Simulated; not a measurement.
# CoSi2 (Fm-3m): relaxation of cell and ions

What cell does CoSi2 (Fm-3m) relax to? The task is a relaxation of cell and ions, for CoSi2 (Fm-3m).

The COD entry's cell or inner coordinates are ideal or old and differ from later refinements, so a difference from it is no clean test against experiment.

Program: an electronic-structure code, driven from Python. Level of theory: DFT PBE, plane waves, PAW. These are calculated values, not measurements.

**What is known from experiment.**

The structural value is a (111) interlayer distance of 3.088 Å, from a specular synchrotron X-ray scan along the normal of a 100-monolayer epitaxial film on Si(111) [3]. The source finds it slightly smaller than in bulk and attributes the difference to strain [3], so it should not be converted into a cubic lattice parameter. Zero-point motion and thermal expansion lengthen the spacing relative to a static lattice, by roughly 0.3 % at room temperature.

Room-temperature resistivity is 16 μΩ cm for a film of about 110 nm on silicon, sputtered and annealed at 750 °C [1], and 17 μΩ cm for a 105 nm film on Si(111) [2]. Both include defect scattering, which a phonon-limited calculation omits.

Superconducting transitions, all measured resistively, depend strongly on the sample:
- about 1.6 K, the highest value in arc-melted polycrystalline bulk [2];
- 1.54 K, 105 nm film on Si(100) [2];
- 1.15 K, 7 nm film on Si(111) [2];
- 1.09 K and 0.73 K, epitaxial films of 100 and 10 monolayers on Si(111), taken at 10 % of the normal-state resistance [3].

The first two are unusually high against the 1.2–1.4 K commonly quoted for bulk. Within each source the thinner film has the lower transition, but thickness alone does not order the combined set. The thinnest films are poor tests of a bulk electron–phonon calculation.

Sources

[1] "Thermal Transport Across Metal Silicide-Silicon Interfaces: An Experimental Comparison between Epitaxial and Non-epitaxial Interfaces" (2016, arXiv:1609.01776)
[2] "Electronic conduction and superconducting properties of CoSi$_2$ films on silicon--an unconventional superconductor with technological potential" (2024, arXiv:2401.17601)
[3] "Growth, Electronic Structure and Superconductivity of Ultrathin Epitaxial CoSi2 Films" (2021, arXiv:2101.08437)

This is context; the session makes no direct comparison.

### 1 The system

The structure is cubic, space group Fm-3m (No. 225). The conventional cell has a = 5.356 Å, b = 5.356 Å, c = 5.356 Å, α = 90.00°, β = 90.00°, γ = 90.00°. Co (site symmetry m-3m) is surrounded by 8 Si at 2.32 Å. Around Si (site symmetry -43m) lie 4 Co at 2.32 Å.

The script holds or builds the structure itself.

### 2 The code

cosi2_vcrelax.py

```python
'''Relax cell and ions of CoSi2.'''

import logging
import sys

import dft as az
from ase import Atoms
from ase.data import atomic_numbers
from ase.neighborlist import neighbor_list
import numpy as np
import spglib

logging.basicConfig(stream=sys.stdout, format='[%(levelname)s] %(message)s')
logger = logging.getLogger('dft_job')
logger.setLevel(logging.INFO)

def edges_and_angles(cell):
    cell = np.asarray(cell)
    a, b, c = np.linalg.norm(cell, axis=1)
    cosines = cell[1] @ cell[2] / (b * c), cell[0] @ cell[2] / (a * c), cell[0] @ cell[1] / (a * b)
    return (a, b, c, *np.degrees(np.arccos(cosines)))

vectors = np.array([
    [0.0, 2.678, 2.678],
    [2.678, 0.0, 2.678],
    [2.678, 2.678, 0.0],
])
structure = (
    az.Lattice.of(vectors)
    .atom('Co', [0.0, 0.0, 0.0])
    .atom('Si', [0.25, 0.25, 0.25])
    .atom('Si', [0.75, 0.75, 0.75])
    .moments(Co=2.5)
)

# a pressure is positive in compression
calc = (
    structure.calculation()
    .occupations('Fermi-Dirac', width=0.1)
    .scf(tolerance=1e-10)
    .basis(510)
    .spin('collinear')
    .functional(az.Functional.PBE)
    .kpoints(10)
    .relax(force_tolerance=0.01, pressure=20)
)
steps = []


def follow(event):
    if event['event'] != 'relax_step':
        return
    row = event['data']
    steps.append(row)
    logger.info(f'step {row["step"]:3d}  E = {row["lagrangian_ev"]:.5f} eV  largest force component = {row["allowed_force_max_ev_ang"]:.4f} eV/A  P = {row["pressure_gpa"]:.3f} GPa')


outcome = calc.session().plan(threads=1).execute(on_event=follow)
data = outcome.report

first, last = steps[0], steps[-1]
symbols = [site.symbol for site in outcome.lattice.sites]
logger.info(f'energy gained {first["lagrangian_ev"] - last["lagrangian_ev"]:.4f} eV in {len(steps) - 1} steps')
for label, vectors in (('before', first['cell_ang']), ('after', outcome.lattice.cell_ang)):
    print(label, 'a b c (A) {:.4f} {:.4f} {:.4f}  angles {:.2f} {:.2f} {:.2f}'.format(*edges_and_angles(vectors)), f' V = {abs(np.linalg.det(vectors)):.3f} A^3')
print('final stress xx yy zz (GPa, compression positive):', np.round(np.diag(data['stress_gpa']), 3) + 0.0)

fractions = [site.position_frac for site in outcome.lattice.sites]
numbers = [atomic_numbers[s] for s in symbols]
for tolerance in (1e-3, 1e-2, 1e-1):
    print(f'space group at {tolerance} A:', spglib.get_spacegroup((outcome.lattice.cell_ang, fractions, numbers), symprec=tolerance))

final = Atoms(symbols, positions=last['positions_ang'], cell=outcome.lattice.cell_ang, pbc=True)
i, j, d = neighbor_list('ijd', final, 4.5)
logger.info('neighbours within 1.15 times the shortest distance of each atom (A)')
for atom in range(len(final)):
    near = [m for m in np.argsort(d) if i[m] == atom]
    shell = [m for m in near if d[m] < 1.15 * d[near[0]]]
    print(f'{symbols[atom]}{atom} ({len(shell)}):', ', '.join(f'{symbols[j[m]]} {d[m]:.3f}' for m in shell))

logger.info('atom   start x y z (A)              end x y z (A)')
for symbol, a, b in zip(symbols, first['positions_ang'], last['positions_ang']):
    print(f'{symbol:3s}', ' '.join(f'{v:8.4f}' for v in a), '  ', ' '.join(f'{v:8.4f}' for v in b))

for key in ('converged', 'n_iterations', 'n_electrons', 'n_kpoints', 'n_pw', 'n_symmetry_ops', 'free_energy_ev', 'fermi_energy_ev'):
    logger.info(f'{key:18s} {data[key]}')
```

### 3 The run

On the command line:

```console
$ python cosi2_vcrelax.py
```

The program printed (excerpt; [...] marks lines left out):

```text
[...]
[INFO] step   1  E = -6399.19507 eV  largest force component = 0.0000 eV/A  P = 0.475 GPa
[INFO] step   2  E = -6399.09677 eV  largest force component = 0.0000 eV/A  P = 13.687 GPa
[INFO] step   3  E = -6398.98644 eV  largest force component = 0.0000 eV/A  P = 20.993 GPa
[INFO] step   4  E = -6399.00379 eV  largest force component = 0.0000 eV/A  P = 19.962 GPa
[INFO] step   5  E = -6399.00338 eV  largest force component = 0.0000 eV/A  P = 19.953 GPa
[INFO] energy gained -0.1917 eV in 4 steps
before a b c (A) 3.7873 3.7873 3.7873  angles 60.00 60.00 60.00  V = 38.412 A^3
after a b c (A) 3.6774 3.6774 3.6774  angles 60.00 60.00 60.00  V = 35.165 A^3
final stress xx yy zz (GPa, compression positive): [19.953 19.953 19.953]
space group at 0.001 A: Fm-3m (225)
space group at 0.01 A: Fm-3m (225)
space group at 0.1 A: Fm-3m (225)
[INFO] neighbours within 1.15 times the shortest distance of each atom (A)
Co0 (8): Si 2.252, Si 2.252, Si 2.252, Si 2.252, Si 2.252, Si 2.252, Si 2.252, Si 2.252
Si1 (4): Co 2.252, Co 2.252, Co 2.252, Co 2.252
Si2 (4): Co 2.252, Co 2.252, Co 2.252, Co 2.252
[INFO] atom   start x y z (A)              end x y z (A)
Co    0.0000   0.0000   0.0000     -0.0000   0.0000  -0.0000
Si    1.3390   1.3390   1.3390      1.3002   1.3002   1.3002
Si    4.0170   4.0170   4.0170      3.9005   3.9005   3.9005
[INFO] converged          True
[INFO] n_iterations       8
[INFO] n_electrons        25.0
[INFO] n_kpoints          47
[INFO] n_pw               941
[INFO] n_symmetry_ops     48
[INFO] free_energy_ev     -6399.003376730332
[INFO] fermi_energy_ev    14.381142507284478
```

(Warnings from the package without file and line, shortened, repeats left out.)

Run time: 35 s. Hardware: 1 thread of Arm Neoverse V1, shared host; peak memory 0.49 GiB.

### 4 The run's own record

From the engine's report, whether the script printed it or not:

| item | value |
| --- | --- |
| SCF cycles in all | 60 |
| k-points solved | 47 |
| plane waves | 941 |
| bands | 18 |
| valence electrons | 25 |
| free energy (eV) | -6399.00338 |
| Fermi level (eV) | 14.381 |
| pressure (GPa; positive when compressed) | 19.95 |

### 5 The relaxation, step by step

The steps of the relaxation:

| step | energy from step 1 (eV/cell) | largest force component (eV/Å) | pressure (GPa) | volume (Å³) |
| --- | --- | --- | --- | --- |
| 1 | 0.0000 | 0.0000 | 0.47 | 38.41 |
| 2 | 0.0983 | 0.0000 | 13.69 | 36.06 |
| 3 | 0.2086 | 0.0000 | 20.99 | 35.03 |
| 4 | 0.1913 | 0.0000 | 19.96 | 35.17 |
| 5 | 0.1917 | 0.0000 | 19.95 | 35.17 |

Step 1 is the start. Step 5 repeats the geometry before it on a plane-wave basis chosen anew for that cell, so its energy need not be comparable with the rows above.

Lengths and angles in the start's conventional setting:

«Before» is this run's own start.

|  | before | after | change |
| --- | --- | --- | --- |
| a (Å) | 5.356 | 5.201 | -2.9 % |
| b (Å) | 5.356 | 5.201 | -2.9 % |
| c (Å) | 5.356 | 5.201 | -2.9 % |
| volume (Å³/atom) | 12.80 | 11.72 | -8.5 % |
| shortest distance (Å) | 2.319 | 2.252 | -2.9 % |
| space group (0.01 Å) | Fm-3m | Fm-3m | same |

Forces and stress were held to the start's 48 operations: a distortion of lower symmetry was not tested.

Under a set pressure the enthalpy E + pV is minimised, so E itself may rise.

### 6 Outcome

| quantity | value |
| --- | --- |
| free energy | -6399.0034 eV (-2133.0011 eV/atom) |
| moment, net / absolute | 0.00 / 0.00 μB per cell |
| moves of the relaxation | 3 |
| last largest force component | 0.0000 eV/Å |
| relaxed conventional cell | a = 5.201 Å, b = 5.201 Å, c = 5.201 Å, α = 90.00°, β = 90.00°, γ = 90.00° |
| space group at the end | Fm-3m |

Over 3 moves the cell shrank by 8.5 % in volume under the 20 GPa asked, and the space group stayed Fm-3m. The starting moments died away: the state reached is non-magnetic. Notes:
- The SCF didn't keep the moments it started from (some shrank, vanished or turned); what is printed is the state reached.
- Forces vanish by symmetry, so the ions can't move, and the end may be a saddle.
- Part of the cell is held or a pressure is applied, so the end point needn't be the zero-pressure lattice.
- At a fixed pressure a relaxation lowers the enthalpy F + PV, while F alone can rise.
- The mesh is modest for a metal, so energies can be off by several to tens of meV an atom and pressures by half a GPa or more; differences at equal mesh fare better.
- The zero of the levels is a convention of the potentials, so an absolute Fermi energy is no work function.
- Energies along a relaxation are free energies. Rows at an unchanged volume are solved on a plane-wave basis chosen afresh for that cell, so the energy jumps there and such rows are no steps of the walk.
- Edges and angles that the script prints are those of the cell as typed, here a primitive one.
- Of the deposited cell: the entry's cell lengths or inner coordinates differ somewhat from later room-temperature determinations.
- Symmetry holds the cell in this phase, whether or not it is the stable one at this pressure. The starting moments were not kept in at least one run, so it stands on a weaker or other magnetic state than the one typed.
